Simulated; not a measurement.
**CH2Ga (quartet): wave-function methods side by side, cc-pVDZ**

Aim: climb from Hartree-Fock through coupled cluster and multireference methods for CH2Ga (quartet) at one geometry and basis, and see what each rung misses.

Program: an electronic-structure code, Gaussian basis. Level of theory: cc-pVDZ, core rule «outside noble gas», up to 15 orbitals frozen. These are calculated values, not measurements.

Plan: UHF; CCSD(T) on ROHF; CCSD(T) on UHF; BCCD(T) on ROHF; CISD; CCSDT(Q) on ROHF; CCSDT(Q) on UHF; CCSDTQ on ROHF; CASSCF and MRCISD+Q, 9 electrons in 10 orbitals; CASSCF and MRCISD+Q(relaxed), 9 electrons in 10 orbitals; CASSCF and NEVPT2, 9 electrons in 10 orbitals.

12 further runs of the same task are left out: 7 for a known fault of the program, 5 set aside as unsound or not needed.

### 1 The geometry

The geometry is a PBE0/def2-TZVP stationary point (not a proven minimum). No spin-orbit coupling is included. The filled d shell of Ga may be among the frozen orbitals whatever the setting's name suggests; the logs give the count.

4 atoms, charge 0, spin multiplicity 4.

Atoms are counted from 1 here; the program's logs count them from 0.

Bond lengths: C1–Ga2 1.979 Å, C1–H3 1.085 Å, C1–H4 1.085 Å. Angles: Ga2–C1–H3 120.7°, Ga2–C1–H4 120.7°, H3–C1–H4 118.7°.

In the tables R marks a restricted open-shell determinant and U an unrestricted one; 'valence' is the active space of 9 electrons in 10 orbitals; energies count from the table's Hartree-Fock row.

### 2 UHF

in.yaml reads:

```yaml
crystal:
  periodic: [false, false, false]
  atoms:
    - {symbol: C, position_ang: [0.000000, 0.000000, 1.634303]}
    - {symbol: Ga, position_ang: [0.000000, 0.000000, -0.344779]}
    - {symbol: H, position_ang: [0.000000, 0.933392, 2.187576]}
    - {symbol: H, position_ang: [0.000000, -0.933392, 2.187576]}
basis:
  gaussian: {orbitals: cc-pVDZ}
magnetization: {spin_polarized: true, initial_magnetization: 3}
hamiltonian: {xc: hf}
output: {orbitals: {seedname: orbitals}}
```

Run with:

```sh
$ dft run in.yaml --threads 1 --pin off --events-out ev --progress --plain --max-ram 4096MiB --backend cpu
```

What it wrote:

```text
Functional definition: HF
  name "HF"
  cite "Fock, Z. Phys. 61, 126 (1930) doi:10.1007/BF01340294"
  parent pbe
  exchange = exact_x
  correlation = 0
543 factors; integrals over basis functions are off by at most 1.2e-3 eV
mean field evaluation 1: about -53391.1502 eV, gradient 1.0e1 eV
mean field evaluation 2: about -53391.1790 eV, gradient 1.0e1 eV
mean field evaluation 4: about -53392.3044 eV, gradient 1.9e0 eV
mean field evaluation 8: about -53392.3906 eV, gradient 1.8e-1 eV
mean field evaluation 16: about -53392.0947 eV, gradient 2.4e0 eV
mean field evaluation 32: about -53391.9534 eV, gradient 3.6e-1 eV
mean field evaluation 64: about -53392.3349 eV, gradient 7.7e-1 eV
mean field -53392.39209486 eV, -1962.1342188230 hartree, gradient 2.7e-5 eV, S^2 3.772277; 3 other end points of the search recorded, 0 dependent functions left out
reference -53392.39209486 eV, -1962.1342188230 hartree; 21, 18 occupied and 30, 33 virtual orbitals, 543 factors
Total energy: -53392.39209486 eV, -1962.1342188230 hartree
```

Run time: 1.2 s. Hardware: 1 thread of AMD EPYC 7R13, shared host; peak memory 0.26 GiB.

From the report: ⟨S²⟩ of the determinant 3.772 (pure quartet: 3.75).

### 3 CCSD(T) on ROHF

in.yaml, as its differences from that of step 2:

```diff
@@ -9,4 +9,4 @@
   gaussian: {orbitals: cc-pVDZ}
-magnetization: {spin_polarized: true, initial_magnetization: 3}
-hamiltonian: {xc: hf}
-output: {orbitals: {seedname: orbitals}}
+magnetization: {spin_polarized: false, initial_magnetization: 3}
+correlation: {method: ccsd_t, electrons: outside_noble_gas}
+output: {forces: true}
```

Launched as before.

What it wrote, shortened:

```text
Functional definition: HF
  name "HF"
  cite "Fock, Z. Phys. 61, 126 (1930) doi:10.1007/BF01340294"
  parent pbe
[...]
543 factors; integrals over basis functions are off by at most 1.2e-3 eV
[...]
mean field -53392.21430306 eV, -1962.1276850946 hartree, gradient 5.3e-6 eV, S^2 3.750000; 6 other end points of the search recorded, 0 dependent functions left out
[...]
determinant -53392.21430306 eV, -1962.1276850946 hartree, with singles and doubles -53396.97371041 eV, -1962.3025900888 hartree
determinant -53391.71151090 eV, -1962.1092078236 hartree, with singles and doubles -53396.43638127 eV, -1962.2828436073 hartree
determinant -53392.21430306 eV, -1962.1276850946 hartree, with singles and doubles -53396.97395849 eV, -1962.3025992057 hartree
determinant -53391.71151090 eV, -1962.1092078236 hartree, with singles and doubles -53396.43632272 eV, -1962.2828414555 hartree
[...]
15 core orbitals not correlated: weight in the atoms' cores, before any rotation towards them, 0.996 or more for the frozen orbitals, at most 0.005 for the correlated occupied ones
reference -53392.21430306 eV, -1962.1276850946 hartree; 6, 3 occupied and 30, 33 virtual orbitals, 543 factors
second order -3.97745026 eV of doubles, -0.08132894 eV of singles
cycle   1  -4.75965285 eV  change    2.6e-6 eV  update   2.3e-6
[...]
cycle   4  -4.75965337 eV  change   -6.8e-7 eV  update   1.5e-7
perturbative correction -0.13344332 eV, -0.0049039517 hartree
[...]
Total energy: -53397.10739975 eV, -1962.3075030815 hartree
Atom 0 at     0.000000     0.000000     1.634303 Å, force    -0.000000     0.000000    -0.250440 eV/Å
Atom 1 at     0.000000     0.000000    -0.344779 Å, force     0.000000     0.000000    -0.462370 eV/Å
Atom 2 at     0.000000     0.933392     2.187576 Å, force     0.000000     0.447586     0.356405 eV/Å
Atom 3 at     0.000000    -0.933392     2.187576 Å, force     0.000000    -0.447586     0.356405 eV/Å
Dipole moment:    -0.000000    -0.000000     0.176396 e Å
```

Wall time 5.5 s (1 thread of AMD EPYC 7R13, shared host); peak memory 0.26 GiB.

From the report: correlation -4.8931 eV; T1 0.027; largest double amplitude 0.04.

### 4 CCSD(T) on UHF

in.yaml, as its differences from that of step 3:

```diff
@@ -9,3 +9,3 @@
   gaussian: {orbitals: cc-pVDZ}
-magnetization: {spin_polarized: false, initial_magnetization: 3}
+magnetization: {spin_polarized: true, initial_magnetization: 3}
 correlation: {method: ccsd_t, electrons: outside_noble_gas}
```

The command is unchanged.

What it wrote, shortened:

```text
Functional definition: HF
  name "HF"
  cite "Fock, Z. Phys. 61, 126 (1930) doi:10.1007/BF01340294"
  parent pbe
[...]
543 factors; integrals over basis functions are off by at most 1.2e-3 eV
[...]
mean field -53392.39209486 eV, -1962.1342188230 hartree, gradient 2.0e-6 eV, S^2 3.772277; 6 other end points of the search recorded, 0 dependent functions left out
determinant -53392.39209486 eV, -1962.1342188230 hartree, with singles and doubles -53396.99812071 eV, -1962.3034871509 hartree
determinant -53391.95130487 eV, -1962.1180200895 hartree, with singles and doubles -53396.45928984 eV, -1962.2836854816 hartree
determinant -53392.39209486 eV, -1962.1342188230 hartree, with singles and doubles -53396.99804765 eV, -1962.3034844659 hartree
determinant -53391.95130487 eV, -1962.1180200895 hartree, with singles and doubles -53396.45947941 eV, -1962.2836924480 hartree
15 core orbitals not correlated: weight in the atoms' cores, before any rotation towards them, 0.995 or more for the frozen orbitals, at most 0.006 for the correlated occupied ones
reference -53392.39209486 eV, -1962.1342188230 hartree; 6, 3 occupied and 30, 33 virtual orbitals, 543 factors
second order -3.87898266 eV of doubles, -0.00000000 eV of singles
cycle   1  -4.60595885 eV  change   -6.1e-6 eV  update   2.9e-6
[...]
cycle   4  -4.60596488 eV  change    2.7e-7 eV  update   2.2e-7
perturbative correction -0.12578500 eV, -0.0046225135 hartree
[...]
Total energy: -53397.12384474 eV, -1962.3081074237 hartree
Atom 0 at     0.000000     0.000000     1.634303 Å, force     0.000000    -0.000000    -0.267179 eV/Å
Atom 1 at     0.000000     0.000000    -0.344779 Å, force     0.000000     0.000000    -0.447069 eV/Å
Atom 2 at     0.000000     0.933392     2.187576 Å, force     0.000000     0.445095     0.357124 eV/Å
Atom 3 at     0.000000    -0.933392     2.187576 Å, force    -0.000000    -0.445095     0.357124 eV/Å
Dipole moment:    -0.000000     0.000000     0.174948 e Å
```

It took 4.6 s on 1 thread of AMD EPYC 7R13, shared host; peak memory 0.26 GiB.

From the report: ⟨S²⟩ of the determinant 3.772 (pure quartet: 3.75); correlation -4.7317 eV; T1 0.020; largest double amplitude 0.04.

### 5 BCCD(T) on ROHF

in.yaml, as its differences from that of step 4:

```diff
@@ -9,4 +9,3 @@
   gaussian: {orbitals: cc-pVDZ}
-magnetization: {spin_polarized: true, initial_magnetization: 3}
-correlation: {method: ccsd_t, electrons: outside_noble_gas}
-output: {forces: true}
+magnetization: {spin_polarized: false, initial_magnetization: 3}
+correlation: {method: bccd_t, electrons: outside_noble_gas}
```

The command is unchanged.

What it wrote, shortened:

```text
Functional definition: HF
  name "HF"
  cite "Fock, Z. Phys. 61, 126 (1930) doi:10.1007/BF01340294"
  parent pbe
[...]
543 factors; integrals over basis functions are off by at most 1.2e-3 eV
[...]
mean field -53392.21430306 eV, -1962.1276850946 hartree, gradient 5.3e-6 eV, S^2 3.750000; 6 other end points of the search recorded, 0 dependent functions left out
[...]
determinant -53392.21430306 eV, -1962.1276850946 hartree, with singles and doubles -53396.97371041 eV, -1962.3025900888 hartree
determinant -53391.71151090 eV, -1962.1092078236 hartree, with singles and doubles -53396.43638127 eV, -1962.2828436073 hartree
determinant -53392.21430306 eV, -1962.1276850946 hartree, with singles and doubles -53396.97395849 eV, -1962.3025992057 hartree
determinant -53391.71151090 eV, -1962.1092078236 hartree, with singles and doubles -53396.43632272 eV, -1962.2828414555 hartree
[...]
15 core orbitals not correlated: weight in the atoms' cores, before any rotation towards them, 0.996 or more for the frozen orbitals, at most 0.005 for the correlated occupied ones
reference -53392.21430306 eV, -1962.1276850946 hartree; 6, 3 occupied and 30, 33 virtual orbitals, 543 factors
second order -3.97745026 eV of doubles, -0.08132894 eV of singles
cycle   1  -4.75901004 eV  change    6.5e-4 eV  update   7.9e-3
[...]
cycle   9  -4.75827328 eV  change   -8.5e-7 eV  update   4.3e-6
perturbative correction -0.13384700 eV, -0.0049187866 hartree
Total energy: -53397.10642333 eV, -1962.3074671989 hartree
```

Wall time 4.1 s (1 thread of AMD EPYC 7R13, shared host); peak memory 0.26 GiB.

From the report: correlation -4.8921 eV; largest double amplitude 0.04.

### 6 CISD

in.yaml, as its differences from that of step 5:

```diff
@@ -10,2 +10,2 @@
 magnetization: {spin_polarized: false, initial_magnetization: 3}
-correlation: {method: bccd_t, electrons: outside_noble_gas}
+correlation: {active_space: {ras: {orbitals: [3, 3, 30], electrons: 9, max_holes: 2, max_particles: 2}, fixed_orbitals: true}}
```

Same command.

What it wrote:

```text
Functional definition: HF
  name "HF"
  cite "Fock, Z. Phys. 61, 126 (1930) doi:10.1007/BF01340294"
  parent pbe
  exchange = exact_x
  correlation = 0
543 factors; integrals over basis functions are off by at most 1.2e-3 eV
mean field evaluation 1: about -53391.2116 eV, gradient 1.1e1 eV
mean field evaluation 2: about -53391.2371 eV, gradient 1.1e1 eV
mean field evaluation 4: about -53392.1341 eV, gradient 2.4e0 eV
mean field evaluation 8: about -53392.2083 eV, gradient 4.3e-1 eV
mean field evaluation 16: about -53391.1882 eV, gradient 5.4e0 eV
mean field evaluation 32: about -53392.2143 eV, gradient 3.5e-2 eV
mean field -53392.21430306 eV, -1962.1276850946 hartree, gradient 5.3e-6 eV, S^2 3.750000; 6 other end points of the search recorded, 0 dependent functions left out
reference -53392.21430306 eV, -1962.1276850946 hartree; 21, 18 occupied and 30, 33 virtual orbitals, 543 factors
state -53396.73437316 eV, -1962.2937946071 hartree
Total energy: -53396.73437316 eV, -1962.2937946071 hartree
```

It took 3.1 s on 1 thread of AMD EPYC 7R13, shared host; peak memory 0.26 GiB.

From the report: 28,374 determinants.

### 7 CCSDT(Q) on ROHF

in.yaml, as its differences from that of step 6:

```diff
@@ -10,2 +10,2 @@
 magnetization: {spin_polarized: false, initial_magnetization: 3}
-correlation: {active_space: {ras: {orbitals: [3, 3, 30], electrons: 9, max_holes: 2, max_particles: 2}, fixed_orbitals: true}}
+correlation: {method: ccsdt_q, electrons: outside_noble_gas}
```

Launched as before.

What it wrote, shortened:

```text
Functional definition: HF
  name "HF"
  cite "Fock, Z. Phys. 61, 126 (1930) doi:10.1007/BF01340294"
  parent pbe
[...]
984 factors; integrals over basis functions are off by at most 1.9e-7 eV
[...]
mean field -53392.21440188 eV, -1962.1276887264 hartree, gradient 6.2e-6 eV, S^2 3.750000; 6 other end points of the search recorded, 0 dependent functions left out
[...]
determinant -53392.21440188 eV, -1962.1276887264 hartree, with singles and doubles -53396.97380673 eV, -1962.3025936285 hartree
determinant -53391.71161581 eV, -1962.1092116790 hartree, with singles and doubles -53396.43648409 eV, -1962.2828473857 hartree
determinant -53392.21440188 eV, -1962.1276887264 hartree, with singles and doubles -53396.97405502 eV, -1962.3026027529 hartree
determinant -53391.71161581 eV, -1962.1092116790 hartree, with singles and doubles -53396.43642558 eV, -1962.2828452356 hartree
15 core orbitals not correlated: weight in the atoms' cores, before any rotation towards them, 0.996 or more for the frozen orbitals, at most 0.005 for the correlated occupied ones
reference -53392.21440188 eV, -1962.1276887264 hartree; 6, 3 occupied and 30, 33 virtual orbitals, 984 factors
second order -3.97746329 eV of doubles, -0.08132907 eV of singles
cycle   1  -4.53847865 eV  change   -4.8e-1 eV  update   6.6e-2
[...]
cycle  15  -4.91583891 eV  change    6.2e-7 eV  update   8.0e-7
perturbative correction -0.00826383 eV, -0.0003036902 hartree
Total energy: -53397.13850462 eV, -1962.3086461644 hartree
```

Wall time 14 s (1 thread of AMD EPYC 7R13, shared host); peak memory 0.28 GiB.

From the report: correlation -4.9241 eV; T1 0.028; largest double amplitude 0.06.

### 8 CCSDT(Q) on UHF

in.yaml, as its differences from that of step 7:

```diff
@@ -9,3 +9,3 @@
   gaussian: {orbitals: cc-pVDZ}
-magnetization: {spin_polarized: false, initial_magnetization: 3}
+magnetization: {spin_polarized: true, initial_magnetization: 3}
 correlation: {method: ccsdt_q, electrons: outside_noble_gas}
```

Launched as before.

What it wrote, shortened:

```text
Functional definition: HF
  name "HF"
  cite "Fock, Z. Phys. 61, 126 (1930) doi:10.1007/BF01340294"
  parent pbe
[...]
984 factors; integrals over basis functions are off by at most 1.9e-7 eV
[...]
mean field -53392.39219449 eV, -1962.1342224843 hartree, gradient 2.0e-6 eV, S^2 3.772277; 6 other end points of the search recorded, 0 dependent functions left out
determinant -53392.39219449 eV, -1962.1342224843 hartree, with singles and doubles -53396.99821721 eV, -1962.3034906973 hartree
determinant -53391.95141067 eV, -1962.1180239776 hartree, with singles and doubles -53396.45939278 eV, -1962.2836892644 hartree
determinant -53392.39219449 eV, -1962.1342224843 hartree, with singles and doubles -53396.99814420 eV, -1962.3034880139 hartree
determinant -53391.95141067 eV, -1962.1180239776 hartree, with singles and doubles -53396.45958242 eV, -1962.2836962339 hartree
15 core orbitals not correlated: weight in the atoms' cores, before any rotation towards them, 0.995 or more for the frozen orbitals, at most 0.006 for the correlated occupied ones
reference -53392.39219449 eV, -1962.1342224843 hartree; 6, 3 occupied and 30, 33 virtual orbitals, 984 factors
second order -3.87899428 eV of doubles, -0.00000000 eV of singles
cycle   1  -4.37692973 eV  change   -5.0e-1 eV  update   6.6e-2
[...]
cycle  15  -4.75552276 eV  change    1.1e-7 eV  update   5.4e-7
perturbative correction -0.00821980 eV, -0.0003020722 hartree
Total energy: -53397.15593705 eV, -1962.3092867944 hartree
```

Run time: 12 s. Hardware: 1 thread of AMD EPYC 7R13, shared host; peak memory 0.26 GiB.

From the report: ⟨S²⟩ of the determinant 3.772 (pure quartet: 3.75); correlation -4.7637 eV; T1 0.021; largest double amplitude 0.05.

### 9 CCSDTQ on ROHF

in.yaml, as its differences from that of step 8:

```diff
@@ -9,3 +9,3 @@
   gaussian: {orbitals: cc-pVDZ}
-magnetization: {spin_polarized: true, initial_magnetization: 3}
-correlation: {method: ccsdt_q, electrons: outside_noble_gas}
+magnetization: {spin_polarized: false, initial_magnetization: 3}
+correlation: {method: ccsdtq, electrons: outside_noble_gas}
```

Run with:

```sh
$ dft run in.yaml --threads 2 --pin off --events-out ev --progress --plain --max-ram 24576MiB --backend cuda --devices 0, --max-vram 18GiB
```

What it wrote, shortened:

```text
Functional definition: HF
  name "HF"
  cite "Fock, Z. Phys. 61, 126 (1930) doi:10.1007/BF01340294"
  parent pbe
[...]
984 factors; integrals over basis functions are off by at most 1.9e-7 eV
[...]
mean field -53392.21440188 eV, -1962.1276887264 hartree, gradient 6.2e-6 eV, S^2 3.750000; 6 other end points of the search recorded, 0 dependent functions left out
[...]
determinant -53392.21440188 eV, -1962.1276887264 hartree, with singles and doubles -53396.97380500 eV, -1962.3025935649 hartree
determinant -53391.71161581 eV, -1962.1092116790 hartree, with singles and doubles -53396.43648277 eV, -1962.2828473372 hartree
determinant -53392.21440188 eV, -1962.1276887264 hartree, with singles and doubles -53396.97405329 eV, -1962.3026026894 hartree
determinant -53391.71161581 eV, -1962.1092116790 hartree, with singles and doubles -53396.43642418 eV, -1962.2828451841 hartree
15 core orbitals not correlated: weight in the atoms' cores, before any rotation towards them, 0.996 or more for the frozen orbitals, at most 0.005 for the correlated occupied ones
reference -53392.21440188 eV, -1962.1276887264 hartree; 6, 3 occupied and 30, 33 virtual orbitals, 984 factors
second order -3.97746329 eV of doubles, -0.08132907 eV of singles
cycle   1  -4.53848024 eV  change   -4.8e-1 eV  update   6.6e-2
[...]
cycle  16  -4.92437883 eV  change    1.8e-7 eV  update   9.8e-7
Total energy: -53397.13878071 eV, -1962.3086563105 hartree
```

Wall time 33 s (1 × H100 (card shared with other runs) with 2 threads of AMD EPYC 7R13, shared host); peak host memory 0.86 GiB.

From the report: correlation -4.9244 eV; T1 0.028; largest double amplitude 0.06.

### 10 CASSCF and MRCISD+Q, 9 electrons in 10 orbitals

in.yaml, as its differences from that of step 9:

```diff
@@ -10,2 +10,2 @@
 magnetization: {spin_polarized: false, initial_magnetization: 3}
-correlation: {method: ccsdtq, electrons: outside_noble_gas}
+correlation: {method: fic_mrcisd_q, electrons: outside_noble_gas, active_space: {window: {electrons: 9, orbitals: 10}, shells: [{species: C, l: s, shell: 2}, {species: C, l: p, shell: 2}, {species: Ga, l: s, shell: 4}, {species: Ga, l: p, shell: 4}, {species: H, l: s, shell: 1}]}}
```

Launched as before.

What it wrote, shortened:

```text
Functional definition: HF
  name "HF"
  cite "Fock, Z. Phys. 61, 126 (1930) doi:10.1007/BF01340294"
  parent pbe
[...]
984 factors; integrals over basis functions are off by at most 1.9e-7 eV
[...]
mean field -53392.21440188 eV, -1962.1276887264 hartree, gradient 6.2e-6 eV, S^2 3.750000; 6 other end points of the search recorded, 0 dependent functions left out
reference -53392.21440188 eV, -1962.1276887264 hartree; 21, 18 occupied and 30, 33 virtual orbitals, 984 factors
state -53394.36698810 eV, -1962.2067948110 hartree
contracted CI cycle   1: correlation 0.00000000 eV, 0.0000000000 hartree, residual 1.34e1 eV
contracted CI cycle   2: correlation -2.52033197 eV, -0.0926204915 hartree, residual 2.59e0 eV
contracted CI cycle   3: correlation -2.61757018 eV, -0.0961939299 hartree, residual 5.68e-1 eV
contracted CI cycle   4: correlation -2.62267597 eV, -0.0963815642 hartree, residual 1.59e-1 eV
contracted CI cycle   5: correlation -2.62308130 eV, -0.0963964599 hartree, residual 4.51e-2 eV
contracted CI cycle   6: correlation -2.62311239 eV, -0.0963976024 hartree, residual 1.28e-2 eV
contracted CI cycle   7: correlation -2.62311482 eV, -0.0963976916 hartree, residual 3.70e-3 eV
contracted CI cycle   8: correlation -2.62311502 eV, -0.0963976988 hartree, residual 1.04e-3 eV
state -53394.36698810 eV, -1962.2067948110 hartree; corrected -53397.11855686 eV, -1962.3079130975 hartree
Total energy: -53397.11855686 eV, -1962.3079130975 hartree
Checks for a lower state left out: starts, orbital_swaps
```

It took 7 s on 1 × H100 (card shared with other runs) with 2 threads of AMD EPYC 7R13, shared host; peak host memory 0.86 GiB.

From the report: 6,356 determinants; active occupations 1.98, 1.98, 1.97, 1.00, 1.00, 0.99, 0.03, 0.02, 0.02, 0.01.

(Continued in part 2 of 2.)
